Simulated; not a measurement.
# Migration of H in SnO2, part 2 of 2

Aim: the barrier when interstitial H hops to an equivalent place in SnO2, in a supercell of 12 host sites with charge +1. The ends are relaxed and joined by a climbing-image nudged elastic band.

DFT PBE, scalar-relativistic, plane waves, PAW. The steps go on from the part before.

## 5. Nudged elastic band, a jump of 0.80 Å

The first end is the relaxed cell above; the second is its image under a symmetry operation of the host.

input.yaml reads:

```yaml
crystal:
  lattice:
    - [-4.8265176449, 0.0, 3.2381666583]
    - [4.8265176449, 0.0, 3.2381666583]
    - [0.0, 4.828367602, -3.2381666583]
  atoms:
    - { symbol: Sn, position: [0.2415475159, 0.7564265609, 0.5016312279] }
    - { symbol: Sn, position: [0.7751472407, 0.2427963406, 0.5216006809] }
    - { symbol: Sn, position: [-0.0115775801, -0.0092516017, -0.0019710445] }
    - { symbol: Sn, position: [0.5036235688, 0.5059492344, -0.0019703568] }
    - { symbol: O, position: [-0.0170903851, 0.304477437, 0.2936169168] }
    - { symbol: O, position: [0.4854825567, 0.8070503619, 0.2936172892] }
    - { symbol: O, position: [0.9397974925, 0.7702077135, 0.2136622957] }
    - { symbol: O, position: [0.4579192919, 0.2985971302, 0.2601742041] }
    - { symbol: O, position: [0.5489363706, 0.7092843501, 0.7618785408] }
    - { symbol: O, position: [0.073978605, 0.2273945116, 0.8050304015] }
    - { symbol: O, position: [1.0267730723, 0.6929496381, 0.7246597624] }
    - { symbol: O, position: [0.5280531996, 0.1942296462, 0.7246602153] }
    - { symbol: H, position: [0.4747717337, 0.4447791792, 0.4232101236] }
total_charge: 1
basis:
  ecutwfc: 420
  xc_grid: 2
kpoints:
  mp_grid: { grid: [3, 3, 3], shift: [0.0, 0.0, 0.0] }
hamiltonian:
  xc: pbe
scf:
  occupations: { method: gaussian, width: 0.02 }
output:
  forces: true
neb:
  images: 5
  f_tol: 0.05
  max_iterations: 70
  order_check: false
  final_atoms:
    - { symbol: Sn, position: [0.2248527593, 0.7572036594, 0.4783993191] }
    - { symbol: Sn, position: [0.7584524841, 0.2435734391, 0.4983687721] }
    - { symbol: Sn, position: [0.0115775801, 0.0092516017, 0.0019710445] }
    - { symbol: Sn, position: [0.4963764312, 0.4940507656, 0.0019703568] }
    - { symbol: O, position: [-0.0267730723, 0.3070503619, 0.2753402376] }
    - { symbol: O, position: [0.4719468004, 0.8057703538, 0.2753397847] }
    - { symbol: O, position: [0.926021395, 0.7726054884, 0.1949695985] }
    - { symbol: O, position: [0.4510636294, 0.2907156499, 0.2381214592] }
    - { symbol: O, position: [0.5420807081, 0.7014028698, 0.7398257959] }
    - { symbol: O, position: [0.0602025075, 0.2297922865, 0.7863377043] }
    - { symbol: O, position: [1.0170903851, 0.695522563, 0.7063830832] }
    - { symbol: O, position: [0.5145174433, 0.1929496381, 0.7063827108] }
    - { symbol: H, position: [0.5252282663, 0.5552208208, 0.5767898764] }
```

Run with:

```console
$ dft run input.yaml --threads 4 --pin off --max-ram 10240MiB --backend cpu --events-out ev --progress --plain --runs-dir out
```

Output, cut to the lines that bear on the results:

```text
Warning: neb: disabling space-group detection — the band's intermediate images generally break the endpoint symmetry, so no spatial operation reduces the k-mesh or symmetrises the density, except that a semilocal band can use its path's symmetry ahead of convergence; time reversal is [...]
Warning: RAYON_NUM_THREADS=4 ignored (pool sized by the plan → 4); use --threads N
[...]
Pseudopotentials: kind: paw
Pseudopotential: Sn, paw, valence charge 14, recommended cutoff 420 eV (normal), Sn.paw
Pseudopotential: O, paw, valence charge 6, recommended cutoff 420 eV (normal), O.paw
Pseudopotential: H, paw, valence charge 1, recommended cutoff 420 eV (normal), H.paw
Functional definition: PBE
[...]
parallel-image band execution: 4 concurrent image workers
NEB image 0
Crystal: 13 atoms, lattice volume = 150.926 Å³
Basis set: ecut = 420 eV, 2975 PW (Γ), exchange–correlation on 80×80×80 points (8 copies of the dense FFT grid, shifted against one another)
Bands: 65, of which v1, the nominal top of the filled ones, is band 52 counted from 1 (51 counted from 0)
Symmetry: 1 space group operations
k-points: 14 of 27 (time reversal used)
[...]
SCF iter   1: F=—  HF=-28662.796997 eV  |F-HF|=—  |Δ(HF+E_count)|=         —  Δρ=2.19e-2  dr2=5.12e-1  ethr=1.77e-3  ⟨swp⟩=6.3  Hψ=3687  notcnv=0  defer=7
[...]
NSCF: frozen V_eff on 14 k-points
NEB image 6
[...]
NSCF: frozen V_eff on 14 k-points
NEB end point (image 0): max|allowed force component| = 4.507e-3 eV/Å (the criterion of neb.relax_end_points is 1.000e-2)
NEB end point (image 6): max|allowed force component| = 4.503e-3 eV/Å (the criterion of neb.relax_end_points is 1.000e-2)
NEB image 1
[...]
NEB image 2
[...]
NEB image 3
[...]
NEB image 4
[...]
NEB image 5
[...]
SCF iter   3: F=—  HF=-28662.320362 eV  |F-HF|=—  |Δ(HF+E_count)|=   5.20e-2  Δρ=2.44e-3  dr2=9.94e-3  ethr=9.42e-5  ⟨swp⟩=2.4  Hψ=1630  notcnv=0  defer=105
```

## 6. The output, continued: climbing-image band for the jump of H by 0.80 Å

The log, continued, cut to the lines that bear on the results:

```text
SCF iter   4: F=—  HF=-28662.316196 eV  |F-HF|=—  |Δ(HF+E_count)|=   4.17e-3  Δρ=1.15e-3  dr2=1.99e-3  ethr=9.56e-6  ⟨swp⟩=2.0  Hψ=1271  notcnv=0  defer=105
[...]
NEB iter   1: max|band force component| = 2.110e0 eV/Å  barrier→ = 0.6544 eV  barrier← = 0.6544 eV  Δτ_max = 0.1131 Å  (65 SCF iters)
[...]
NEB iter   2: max|band force component| = 1.353e0 eV/Å  barrier→ = 0.3218 eV  barrier← = 0.3218 eV  Δτ_max = 0.1273 Å  (40 SCF iters)
NEB image 1
[...]
NEB image 2
[...]
NEB image 3
[...]
NEB image 4
[...]
SCF iter   8: F=—  HF=-28662.271588 eV  |F-HF|=—  |Δ(HF+E_count)|=   1.62e-6  Δρ=2.27e-5  dr2=7.28e-7  ethr=4.38e-9  ⟨swp⟩=2.0  Hψ=1230  notcnv=0  defer=73
```

## 7. The log goes on: climbing-image band for the jump of H by 0.80 Å

The log, continued, cut to the lines that bear on the results:

```text
SCF iter   9: F=—  HF=-28662.271589 eV  |F-HF|=—  |Δ(HF+E_count)|=   5.15e-7  Δρ=1.10e-5  dr2=1.64e-7  ethr=7.00e-10  ⟨swp⟩=2.1  Hψ=1163  notcnv=0  defer=73
[...]
NEB image 5
[...]
NEB iter   3: max|band force component| = 2.128e0 eV/Å  barrier→ = 0.3018 eV  barrier← = 0.3018 eV  Δτ_max = 0.0630 Å  (47 SCF iters)
[...]
NEB iter   5: max|band force component| = 1.501e-1 eV/Å  barrier→ = 0.2363 eV  barrier← = 0.2363 eV  CI = image 3  Δτ_max = 0.0092 Å  (32 SCF iters)
[...]
NEB iter   6: max|band force component| = 3.329e-2 eV/Å  barrier→ = 0.2360 eV  barrier← = 0.2360 eV  CI = image 3  Δτ_max = 0.0000 Å  (32 SCF iters)
SCF converged after 6 iterations
Free energy (F): -28662.293568 eV
[...]
E sigma→0 (E₀):  -28662.293568 eV
Fermi energy:    8.990914 eV
[...]
--- Forces (eV/Å), atoms counted from 1 ---
  atom   1  Sn    -0.00359176     0.00566914    -0.00000011
[...]
    - { symbol: Sn, position: [3.0137381852045767e-9, -6.032709835990223e-10, 8.919731655707435e-11] }
    - { symbol: Sn, position: [0.5000000004153266, 0.4999999992129204, 7.134118338143751e-10] }
    - { symbol: O, position: [-0.03736852179658931, 0.30162445290463097, 0.2742671982244047] }
    - { symbol: O, position: [0.4726427368292605, 0.8116357206374901, 0.2742671867542482] }
    - { symbol: O, position: [0.932561578821154, 0.7748954960097792, 0.20745707605757976] }
    - { symbol: O, position: [0.4559500727003962, 0.3209931483675189, 0.276943222832854] }
    - { symbol: O, position: [0.5440499278149852, 0.6790068593237101, 0.7230567883976617] }
    - { symbol: O, position: [0.06743842055791516, 0.22510449887053874, 0.7925429206205084] }
    - { symbol: O, position: [1.037368524169914, 0.6983755473576472, 0.7257327998297148] }
    - { symbol: O, position: [0.5273572592987524, 0.1883642791124904, 0.7257328090448568] }
    - { symbol: H, position: [0.4999999977475033, 0.4999999998608617, 0.49999999963401587] }
```

Run time: 3.4 min. Hardware: 4 threads of Arm Neoverse V1, shared host; peak memory 1.1 GiB.

## 8. The band, image by image

Images 0 and 6 are the ends. Energies count from image 0; the path length is the program's own measure over all atoms.

| image | path (Å) | energy (eV) | O9–H13 (Å) | O8–H13 (Å) | H13 x y z (Å) | band force (eV/Å) |
| --- | --- | --- | --- | --- | --- | --- |
| 0 | 0.000 | 0.0000 | 1.88 | 1.00 | -0.14 2.04 1.61 | - |
| 1 | 0.186 | 0.0266 | 1.70 | 1.02 | -0.11 2.14 1.61 | 0.024 |
| 2 | 0.372 | 0.1269 | 1.49 | 1.09 | -0.07 2.27 1.62 | 0.033 |
| 3* | 0.558 | 0.2360 | 1.26 | 1.26 | 0.00 2.41 1.62 | 0.012 |
| 4 | 0.744 | 0.1269 | 1.09 | 1.49 | 0.07 2.56 1.62 | 0.033 |
| 5 | 0.930 | 0.0266 | 1.02 | 1.70 | 0.11 2.69 1.63 | 0.024 |
| 6 | 1.116 | 0.0000 | 1.00 | 1.88 | 0.14 2.78 1.63 | - |

The star marks the climbing image.

image, energy (eV) and a bar:
```
        0      0.000 
        1      0.027 ###
        2      0.127 ################
        3      0.236 ##############################
        4      0.127 ################
        5      0.027 ###
        6      0.000
```

How the highest energy settled:

```csv
iteration,highest image above image 0 (eV),largest band force (eV/Å)
1,0.6544,2.110
2,0.3218,1.353
3,0.3018,2.128
4,0.2383,0.361
5,0.2363,0.150
6,0.2360,0.033
```

Positions of all images (Å):

```xyz
13
Lattice="-4.827 0.000 3.238 4.827 0.000 3.238 0.000 4.828 -3.238" Properties=species:S:1:pos:R:3 pbc="T T T" image=0 dE=0.0000
Sn    2.485    2.422    1.607
Sn   -2.569    2.518    1.607
Sn    0.011   -0.010   -0.061
Sn    0.011   -0.010    3.276
O     1.552    1.418   -0.020
O     1.552    1.418    3.235
O    -0.819    1.032    4.845
O    -0.769    1.256    1.607
O     0.774    3.679    1.607
O     0.740    3.887   -1.631
O    -1.611    3.499    3.222
O    -1.611    3.499   -0.008
H    -0.145    2.043    1.607
13
Lattice="-4.827 0.000 3.238 4.827 0.000 3.238 0.000 4.828 -3.238" Properties=species:S:1:pos:R:3 pbc="T T T" image=1 dE=0.0266
Sn    2.484    2.401    1.611
Sn   -2.548    2.509    1.611
Sn    0.013   -0.011   -0.049
Sn    0.013   -0.011    3.271
O     1.597    1.372   -0.030
O     1.597    1.372    3.252
O    -0.796    1.030    4.849
O    -0.709    1.310    1.611
O     0.727    3.618    1.611
O     0.734    3.860   -1.627
O    -1.632    3.513    3.242
O    -1.632    3.513   -0.019
H    -0.112    2.142    1.611
13
Lattice="-4.827 0.000 3.238 4.827 0.000 3.238 0.000 4.828 -3.238" Properties=species:S:1:pos:R:3 pbc="T T T" image=2 dE=0.1269
Sn    2.487    2.376    1.615
Sn   -2.525    2.491    1.615
Sn    0.008   -0.009   -0.028
Sn    0.008   -0.009    3.258
O     1.624    1.339   -0.035
O     1.624    1.339    3.266
O    -0.780    1.016    4.853
O    -0.657    1.355    1.615
O     0.683    3.555    1.615
O     0.744    3.842   -1.623
O    -1.639    3.511    3.260
O    -1.639    3.511   -0.030
H    -0.069    2.270    1.615
13
Lattice="-4.827 0.000 3.238 4.827 0.000 3.238 0.000 4.828 -3.238" Properties=species:S:1:pos:R:3 pbc="T T T" image=3 dE=0.2360
Sn    2.502    2.356    1.619
Sn   -2.502    2.473    1.619
Sn    0.000    0.000    0.000
Sn    0.000    0.000    3.238
O     1.636    1.324   -0.032
O     1.636    1.324    3.271
O    -0.761    1.002    4.857
O    -0.651    1.337    1.619
O     0.651    3.491    1.619
O     0.761    3.827   -1.619
O    -1.636    3.504    3.271
O    -1.636    3.504   -0.032
H     0.000    2.414    1.619
13
Lattice="-4.827 0.000 3.238 4.827 0.000 3.238 0.000 4.828 -3.238" Properties=species:S:1:pos:R:3 pbc="T T T" image=4 dE=0.1269
Sn    2.525    2.338    1.623
Sn   -2.487    2.452    1.623
Sn   -0.008    0.009    0.028
Sn   -0.008    0.009    3.218
O     1.639    1.317   -0.022
O     1.639    1.317    3.268
O    -0.744    0.987    4.861
O    -0.683    1.273    1.623
O     0.657    3.473    1.623
O     0.780    3.812   -1.615
O    -1.624    3.489    3.273
O    -1.624    3.489   -0.027
H     0.069    2.558    1.623
13
Lattice="-4.827 0.000 3.238 4.827 0.000 3.238 0.000 4.828 -3.238" Properties=species:S:1:pos:R:3 pbc="T T T" image=5 dE=0.0266
Sn    2.548    2.320    1.627
Sn   -2.484    2.427    1.627
Sn   -0.013    0.011    0.049
Sn   -0.013    0.011    3.205
O     1.632    1.315   -0.004
O     1.632    1.315    3.258
O    -0.734    0.968    4.865
O    -0.727    1.210    1.627
O     0.709    3.518    1.627
O     0.796    3.798   -1.611
O    -1.597    3.456    3.268
O    -1.597    3.456   -0.014
H     0.112    2.686    1.627
13
Lattice="-4.827 0.000 3.238 4.827 0.000 3.238 0.000 4.828 -3.238" Properties=species:S:1:pos:R:3 pbc="T T T" image=6 dE=0.0000
Sn    2.569    2.310    1.631
Sn   -2.485    2.406    1.631
Sn   -0.011    0.010    0.061
Sn   -0.011    0.010    3.201
O     1.611    1.329    0.016
O     1.611    1.329    3.246
O    -0.740    0.941    4.869
O    -0.774    1.150    1.631
O     0.769    3.572    1.631
O     0.819    3.797   -1.607
O    -1.552    3.411    3.258
O    -1.552    3.411    0.004
H     0.145    2.785    1.631
```

## 9. Summary of results

What follows sums up all 2 parts.

```
                                                          quantity                                                        value
                                                  barrier forwards                                                      0.24 eV
                                                 barrier backwards                                                      0.24 eV
                                      second end relative to first                                                     0.000 eV
                                                     highest image                                        3 of 0 to 6, climbing
                                                   band iterations                                                            6
                          neighbours of H at the start; at the top  1 O at 1.00 Å; 2 O at 1.26 Å, 2 Sn at 2.50 Å, 4 O at 2.57 Å
step 4, run with ecutrho_ratio 8, n_extra_bands 8 (against step 2)                                                 0.0 meV/atom
```

In words: The top lies 0.24 eV above the first end, or 9 kT at room temperature, which at an assumed attempt frequency of 10^13 s⁻¹ means a rate near 10^9 s⁻¹. The ends differ by 1 meV at most. The input switches the test of curvatures off, so the top was not shown to be a first-order saddle. The small cell leaves errors of about a tenth of an eV.
